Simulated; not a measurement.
# AlAu2: single points about a listed cell

Aim: see how energy, forces, stress and gap of AlAu2 answer to further strains and shifts, swapped elements, distortions that keep the symmetry. Nothing is relaxed unless a step says so.

Method: DFT PBE, scalar-relativistic, plane waves, PAW.

### Step 1. Starting point

Symmetry: I4/mmm, No. 139, tetragonal system. The conventional cell has a = 3.343 Å, b = 3.343 Å, c = 8.798 Å, α = 90.00°, β = 90.00°, γ = 90.00°. Around Al (site symmetry 4/mmm) lie 10 Au at 2.73 to 3.02 Å. Au (site symmetry 4mm) is surrounded by 5 Al at 2.73 to 3.02 Å and 5 Au at 2.75 to 2.88 Å.

As a file:

```cif
data_structure
_symmetry_space_group_name_H-M 'P 1'
_symmetry_Int_Tables_number 1
_cell_length_a 4.9940
_cell_length_b 4.9940
_cell_length_c 4.9940
_cell_angle_alpha 140.891
_cell_angle_beta 140.891
_cell_angle_gamma 56.503
_cell_volume 49.16
loop_
_atom_site_label
_atom_site_type_symbol
_atom_site_fract_x
_atom_site_fract_y
_atom_site_fract_z
_atom_site_occupancy
Al1 Al 0.00000 0.00000 0.00000 1
Au1 Au 0.65627 0.65627 0.00000 1
Au2 Au 0.34373 0.34373 0.00000 1
```

The structure comes from the Materials Project (structure only).

### Step 2. A change within the space group

What differs from the listed cell: strain xx, yy, zz, yz, xz, xy = +2.3, +2.3, -6.7, +0.0, +0.0, +0.0 %; atoms moved by 0.15 Å root mean square, at most 0.18 Å.

The input, input.yaml:

```yaml
crystal:
  lattice:
    - [-1.7096751505, 1.7096751505, 4.1035893561]
    - [1.7096751505, -1.7096751505, 4.1035893561]
    - [1.7096751505, 1.7096751505, -4.1035893561]
  atoms:
    - { symbol: Al, position: [0.0, 0.0, 0.0] }
    - { symbol: Au, position: [0.6771535216, 0.6771535216, 0.0] }
    - { symbol: Au, position: [0.3228464784, 0.3228464784, 0.0] }
basis:
  ecutwfc: 420
kpoints:
  mp_grid: { grid: [18, 18, 18] }
hamiltonian:
  xc: pbe
scf:
  occupations: { method: gaussian, width: 0.1 }
output:
  forces: true
  stress: true
  eigenvalues: true
  populations: true
```

The log of the run, shortened:

```text
Warning: RAYON_NUM_THREADS=1 ignored (pool sized by the plan → 1); use --threads N
[...]
Pseudopotentials: kind: paw
Pseudopotential: Al, paw, valence charge 3, recommended cutoff 420 eV (normal), Al.paw
Pseudopotential: Au, paw, valence charge 19, recommended cutoff 420 eV (normal), Au.paw
Functional definition: PBE
[...]
Crystal: 3 atoms, lattice volume = 47.979 Å³
Basis set: ecut = 420 eV, 917 PW (Γ), exchange–correlation on 64×64×64 points (8 copies of the dense FFT grid, shifted against one another)
Bands: 25, of which v1, the nominal top of the filled ones, is band 21 counted from 1 (20 counted from 0)
Symmetry: 16 space group operations
Space group: I4/mmm (ITA 139), of the structure as read, at distance tolerance 3.6e-5 Å
k-points: 480 of 5832
[...]
SCF iter   1: F=—  HF=-26836.738219 eV  |F-HF|=—  |Δ(HF+E_count)|=         —  Δρ=3.71e-3  dr2=6.05e-3  ethr=1.77e-3  ⟨swp⟩=5.2  Hψ=45397  notcnv=0
[...]
SCF iter   6: F=-26836.738300 eV  HF=-26836.738300 eV  |F-HF|=2.69e-10  |Δ(HF+E_count)|=   1.38e-9  Δρ=3.80e-6  dr2=4.75e-9  ethr=2.44e-10  ⟨swp⟩=5.5  Hψ=44687  notcnv=0
[...]
SCF converged after 6 iterations
Free energy (F): -26836.738300 eV
[...]
E sigma→0 (E₀):  -26836.735820 eV
Entropy (-TS):   -0.004959 eV (-1.653 meV/atom)
Fermi energy:    17.981425 eV
[...]
--- Forces (eV/Å), atoms counted from 1 ---
  atom   1  Al     0.00000000    -0.00000000     0.00000000
  atom   2  Au     0.00000000    -0.00000000    -1.90684882
  atom   3  Au     0.00000000    -0.00000000     1.90684882
[...]
--- Stress (GPa, compression-positive) ---
       14.848111       0.000000      -0.000000
        0.000000      14.848111      -0.000000
        0.000000       0.000000       8.673224
  P = ⅓ Tr σ = 12.7898 GPa (127.898 kbar)
--- Band table (eV; the first three rows and the last of 480) ---
  k-point 0: bands = ["-88.3036", "-88.2794", "-39.8113", "-39.8052", "-39.8052", "-39.6984", "-39.6363", "-39.6363", "6.8903", "10.9860", "11.3184", "11.9167", "12.3040", "12.8672", "12.8672", "13.1163", "13.1163", "13.7814", "15.2063", "18.7527", "19.8449", "24.0039", "24.0039", [...]
--- Löwdin populations: 3 sites ---
  site symbol       q [e]
     0     Al      3.6100
     1     Au     18.5155
     2     Au     18.5155
  spilling = 0.008754 (of n_electrons = 41.000000)
```

Wall time 28 s (1 thread of an x86-64 CPU, shared host); peak memory 0.73 GiB.

Per atom:

```
atom  Löwdin electrons
 Al1              3.61
 Au2             18.52
 Au3             18.52
```

The Löwdin counts miss 0.36 of the 41 electrons, which the atomic orbitals do not span, so they are no charges.

### Step 3. A change within a subgroup

Against the listed cell: strain xx, yy, zz, yz, xz, xy = +1.8, +1.8, +10.8, +0.0, +0.0, +0.0 %; atoms moved by 0.10 Å root mean square, at most 0.14 Å.

The input, input.yaml:

```yaml
crystal:
  lattice:
    - [-1.7022870565, 1.7022870565, 4.8759789868]
    - [1.7022870565, -1.7022870565, 4.8759789868]
    - [1.7022870565, 1.7022870565, -4.8759789868]
  atoms:
    - { symbol: Al, position: [0.0158112548, 0.0158112548, 0.0] }
    - { symbol: Au, position: [0.6458605893, 0.6458605893, 0.0] }
    - { symbol: Au, position: [0.338328156, 0.338328156, 0.0] }
basis:
  ecutwfc: 420
kpoints:
  mp_grid: { grid: [16, 16, 16] }
hamiltonian:
  xc: pbe
scf:
  occupations: { method: gaussian, width: 0.1 }
output:
  forces: true
  stress: true
  eigenvalues: true
  populations: true
```

The log of the run, shortened:

```text
Warning: RAYON_NUM_THREADS=1 ignored (pool sized by the plan → 1); use --threads N
[...]
[... 4 set-up lines as earlier in the session ...]
[...]
Crystal: 3 atoms, lattice volume = 56.518 Å³
Basis set: ecut = 420 eV, 1105 PW (Γ), FFT grids on a1+a3, a2+a3, a3, exchange–correlation on 48×48×80 points (8 copies of the dense FFT grid, shifted against one another)
Bands: 25, of which v1, the nominal top of the filled ones, is band 21 counted from 1 (20 counted from 0)
Symmetry: 8 space group operations
Space group: I4mm (ITA 107), of the structure as read, at distance tolerance 3.8e-5 Å
k-points: 349 of 4096 (time reversal used)
[...]
SCF iter   7: F=-26836.794342 eV  HF=-26836.794342 eV  |F-HF|=3.35e-9  |Δ(HF+E_count)|=   2.07e-8  Δρ=3.29e-6  dr2=9.15e-9  ethr=2.44e-10  ⟨swp⟩=4.1  Hψ=27947  notcnv=0
[...]
SCF converged after 7 iterations
Free energy (F): -26836.794342 eV
[...]
E sigma→0 (E₀):  -26836.791915 eV
Entropy (-TS):   -0.004855 eV (-1.618 meV/atom)
Fermi energy:    14.619521 eV
[...]
--- Forces (eV/Å), atoms counted from 1 ---
  atom   1  Al     0.00000000    -0.00000000    -0.36247153
  atom   2  Au    -0.00000000    -0.00000000    -0.03017319
  atom   3  Au     0.00000000    -0.00000000     0.39258663
[...]
--- Stress (GPa, compression-positive) ---
       -8.449053       0.000000       0.000000
        0.000000      -8.449053       0.000000
        0.000000       0.000000     -12.965190
  P = ⅓ Tr σ = -9.9544 GPa (-99.544 kbar)
--- Band table (eV; the first three rows and the last of 349) ---
[... band rows left out ...]
[...]
--- Löwdin populations: 3 sites ---
  site symbol       q [e]
     0     Al      3.5371
     1     Au     18.5471
     2     Au     18.6071
  spilling = 0.007527 (of n_electrons = 41.000000)
```

It took 41 s on 1 thread of an x86-64 CPU, shared host; peak memory 0.76 GiB.

By site:

```
atom  Löwdin electrons
 Al1              3.54
 Au2             18.55
 Au3             18.61
```

The Löwdin counts miss 0.31 of the 41 electrons, which the atomic orbitals do not span, so they are no charges.

### Step 4. One element swapped, cell strained: Al → Tl, first probe

The change: Tl takes all sites of Al, and lengths are scaled by 1.037 as a first guess of the size; strain xx, yy, zz, yz, xz, xy = -0.9, -0.9, +5.1, +0.0, +0.0, +0.0 %; atoms moved by 0.10 Å root mean square, at most 0.12 Å.

The input, input.yaml:

```yaml
crystal:
  lattice:
    - [-1.7177550983, 1.7177550983, 4.7943866183]
    - [1.7177550983, -1.7177550983, 4.7943866183]
    - [1.7177550983, 1.7177550983, -4.7943866183]
  atoms:
    - { symbol: Tl, position: [0.0, 0.0, 0.0] }
    - { symbol: Au, position: [0.6423523189, 0.6423523189, 0.0] }
    - { symbol: Au, position: [0.3576476811, 0.3576476811, 0.0] }
basis:
  ecutwfc: 420
kpoints:
  mp_grid: { grid: [8, 8, 8] }
hamiltonian:
  xc: pbe
scf:
  occupations: { method: gaussian, width: 0.1 }
output:
  forces: true
  stress: true
  eigenvalues: true
```

The log of the run, shortened:

```text
Warning: RAYON_NUM_THREADS=1 ignored (pool sized by the plan → 1); use --threads N
[...]
[... 1 set-up line as earlier in the session ...]
Pseudopotential: Tl, paw, valence charge 13, recommended cutoff 420 eV (normal), Tl.paw
[... 2 set-up lines as earlier in the session ...]
[...]
Crystal: 3 atoms, lattice volume = 56.587 Å³
Basis set: ecut = 420 eV, 1105 PW (Γ), FFT grids on a1+a3, a2+a3, a3, exchange–correlation on 48×48×72 points (8 copies of the dense FFT grid, shifted against one another)
Bands: 31, of which v1, the nominal top of the filled ones, is band 26 counted from 1 (25 counted from 0)
[... 1 set-up line as earlier in the session ...]
Space group: I4/mmm (ITA 139), of the structure as read, at distance tolerance 3.8e-5 Å
k-points: 59 of 512
[...]
SCF iter   1: F=—  HF=-37741.514476 eV  |F-HF|=—  |Δ(HF+E_count)|=         —  Δρ=2.69e-3  dr2=4.11e-3  ethr=1.77e-3  ⟨swp⟩=5.6  Hψ=6734  notcnv=0
[...]
SCF iter   6: F=-37741.516429 eV  HF=-37741.516429 eV  |F-HF|=2.22e-8  |Δ(HF+E_count)|=   1.05e-7  Δρ=6.65e-6  dr2=4.54e-8  ethr=1.96e-10  ⟨swp⟩=7.6  Hψ=7455  notcnv=0
[...]
SCF converged after 6 iterations
Free energy (F): -37741.516429 eV
[...]
E sigma→0 (E₀):  -37741.513123 eV
Entropy (-TS):   -0.006613 eV (-2.204 meV/atom)
Fermi energy:    18.256788 eV
[...]
--- Forces (eV/Å), atoms counted from 1 ---
  atom   1  Tl    -0.00000000     0.00000000     0.00000000
  atom   2  Au     0.00000000     0.00000000     2.70476556
  atom   3  Au     0.00000000    -0.00000000    -2.70476556
[...]
--- Stress (GPa, compression-positive) ---
       20.610199       0.000000       0.000000
        0.000000      20.610199       0.000000
        0.000000       0.000000      14.798098
  P = ⅓ Tr σ = 18.6728 GPa (186.728 kbar)
--- Band table (eV; the first three rows and the last of 59) ---
[...]
```

It took 4 s on 1 thread of an x86-64 CPU, shared host; peak memory 0.48 GiB.

### Step 5. One element swapped, cell strained: Al → Tl

Edit input.yaml of step 4 so:

```diff
@@ -12,3 +12,3 @@
 kpoints:
-  mp_grid: { grid: [8, 8, 8] }
+  mp_grid: { grid: [18, 18, 18] }
 hamiltonian:
@@ -21 +21,2 @@
   eigenvalues: true
+  populations: true
```

The log of the run, shortened:

```text
Warning: RAYON_NUM_THREADS=1 ignored (pool sized by the plan → 1); use --threads N
[...]
[... 4 set-up lines as earlier in the session ...]
[...]
Crystal: 3 atoms, lattice volume = 56.587 Å³
Basis set: ecut = 420 eV, 1105 PW (Γ), FFT grids on a1+a3, a2+a3, a3, exchange–correlation on 48×48×72 points (8 copies of the dense FFT grid, shifted against one another)
Bands: 31, of which v1, the nominal top of the filled ones, is band 26 counted from 1 (25 counted from 0)
[... 2 set-up lines as earlier in the session ...]
k-points: 480 of 5832
[...]
SCF iter   1: F=—  HF=-37741.530434 eV  |F-HF|=—  |Δ(HF+E_count)|=         —  Δρ=2.87e-3  dr2=4.12e-3  ethr=1.77e-3  ⟨swp⟩=5.6  Hψ=54791  notcnv=0
[...]
SCF iter   6: F=-37741.532333 eV  HF=-37741.532333 eV  |F-HF|=2.34e-8  |Δ(HF+E_count)|=   6.34e-8  Δρ=5.65e-6  dr2=4.01e-8  ethr=1.96e-10  ⟨swp⟩=7.4  Hψ=59921  notcnv=0
[...]
SCF converged after 6 iterations
Free energy (F): -37741.532333 eV
[...]
E sigma→0 (E₀):  -37741.530172 eV
Entropy (-TS):   -0.004322 eV (-1.441 meV/atom)
Fermi energy:    18.304610 eV
[...]
--- Forces (eV/Å), atoms counted from 1 ---
  atom   1  Tl    -0.00000000     0.00000000     0.00000000
  atom   2  Au     0.00000000    -0.00000000     2.68170978
  atom   3  Au     0.00000000    -0.00000000    -2.68170978
[...]
--- Stress (GPa, compression-positive) ---
       20.908334       0.000000       0.000000
        0.000000      20.908334       0.000000
        0.000000      -0.000000      14.415603
  P = ⅓ Tr σ = 18.7441 GPa (187.441 kbar)
--- Band table (eV; the first three rows and the last of 480) ---
[...]
--- Löwdin populations: 3 sites ---
  site symbol       q [e]
     0     Tl     13.7903
     1     Au     18.4850
     2     Au     18.4850
  spilling = 0.004701 (of n_electrons = 51.000000)
```

Wall time 46 s (1 thread of an x86-64 CPU, shared host); peak memory 0.85 GiB.

Site by site:

```
atom  Löwdin electrons
 Tl1             13.79
 Au2             18.48
 Au3             18.48
```

The Löwdin counts miss 0.24 of the 51 electrons, which the atomic orbitals do not span, so they are no charges.

### Step 6. A distortion that keeps the symmetry

Against the listed cell: strain xx, yy, zz, yz, xz, xy = +1.1, +1.1, -1.9, +0.0, +0.0, +0.0 %; atoms moved by 0.15 Å root mean square, at most 0.18 Å.

The input, input.yaml:

```yaml
crystal:
  lattice:
    - [-1.6899011342, 1.6899011342, 4.3154928104]
    - [1.6899011342, -1.6899011342, 4.3154928104]
    - [1.6899011342, 1.6899011342, -4.3154928104]
  atoms:
    - { symbol: Al, position: [0.0, 0.0, 0.0] }
    - { symbol: Au, position: [0.6771535216, 0.6771535216, 0.0] }
    - { symbol: Au, position: [0.3228464784, 0.3228464784, 0.0] }
basis:
  ecutwfc: 420
kpoints:
  mp_grid: { grid: [18, 18, 18] }
hamiltonian:
  xc: pbe
scf:
  occupations: { method: gaussian, width: 0.1 }
output:
  forces: true
  stress: true
  eigenvalues: true
```

The log of the run, shortened:

```text
Warning: RAYON_NUM_THREADS=1 ignored (pool sized by the plan → 1); use --threads N
[...]
[... 4 set-up lines as earlier in the session ...]
[...]
Crystal: 3 atoms, lattice volume = 49.296 Å³
Basis set: ecut = 420 eV, 963 PW (Γ), FFT grids on a1+a3, a2+a3, a3, exchange–correlation on 48×48×72 points (8 copies of the dense FFT grid, shifted against one another)
Bands: 25, of which v1, the nominal top of the filled ones, is band 21 counted from 1 (20 counted from 0)
[... 1 set-up line as earlier in the session ...]
Space group: I4/mmm (ITA 139), of the structure as read, at distance tolerance 3.7e-5 Å
k-points: 480 of 5832
[...]
SCF iter   1: F=—  HF=-26836.708808 eV  |F-HF|=—  |Δ(HF+E_count)|=         —  Δρ=3.76e-3  dr2=7.41e-3  ethr=1.77e-3  ⟨swp⟩=5.2  Hψ=45636  notcnv=0
[...]
SCF iter   6: F=-26836.708717 eV  HF=-26836.708717 eV  |F-HF|=1.27e-9  |Δ(HF+E_count)|=   2.09e-8  Δρ=3.73e-6  dr2=6.30e-9  ethr=2.44e-10  ⟨swp⟩=5.6  Hψ=44783  notcnv=0
[...]
SCF converged after 6 iterations
Free energy (F): -26836.708717 eV
[...]
E sigma→0 (E₀):  -26836.706598 eV
Entropy (-TS):   -0.004238 eV (-1.413 meV/atom)
Fermi energy:    17.412851 eV
[...]
--- Forces (eV/Å), atoms counted from 1 ---
  atom   1  Al     0.00000000    -0.00000000     0.00000000
  atom   2  Au     0.00000000    -0.00000000    -2.08272092
  atom   3  Au    -0.00000000    -0.00000000     2.08272092
[...]
--- Stress (GPa, compression-positive) ---
       11.778849      -0.000000       0.000000
       -0.000000      11.778849       0.000000
       -0.000000       0.000000       0.690026
  P = ⅓ Tr σ = 8.0826 GPa (80.826 kbar)
--- Band table (eV; the first three rows and the last of 480) ---
[... band rows left out ...]
[...]
```

Run time: 21 s. Hardware: 1 thread of an x86-64 CPU, shared host; peak memory 0.73 GiB.

### Step 7. Summary of results

```
step                                         case  energy (meV/atom)  pressure (GPa)  largest force (eV/Å)  gap on the mesh (eV)
   2              a change within the space group               +0.0            12.8                  1.91                  0.00
   3                   a change within a subgroup             -18.7*           -10.0                  0.39                  0.00
   5  one element swapped, cell strained: Al → Tl                n/a            18.7                  2.68                  0.00
   6         a distortion that keeps the symmetry               +9.7             8.1                  2.08                  0.00
```

Energies are counted from step 2, with the smearing taken to zero; a star marks another k mesh, which can shift energies by itself, so starred rows don't rank against the others. Other atoms or functionals have another zero of energy (n/a). A gap of 0.00 means none on the mesh at this level.

Among the distorted cells of the listed formula and level the largest force, 2.08 eV/Å, comes in step 6, shared by 2 atoms. The distorted cells of the listed formula and level show no gap on the mesh. Spin-orbit coupling is left out for Au, Tl.
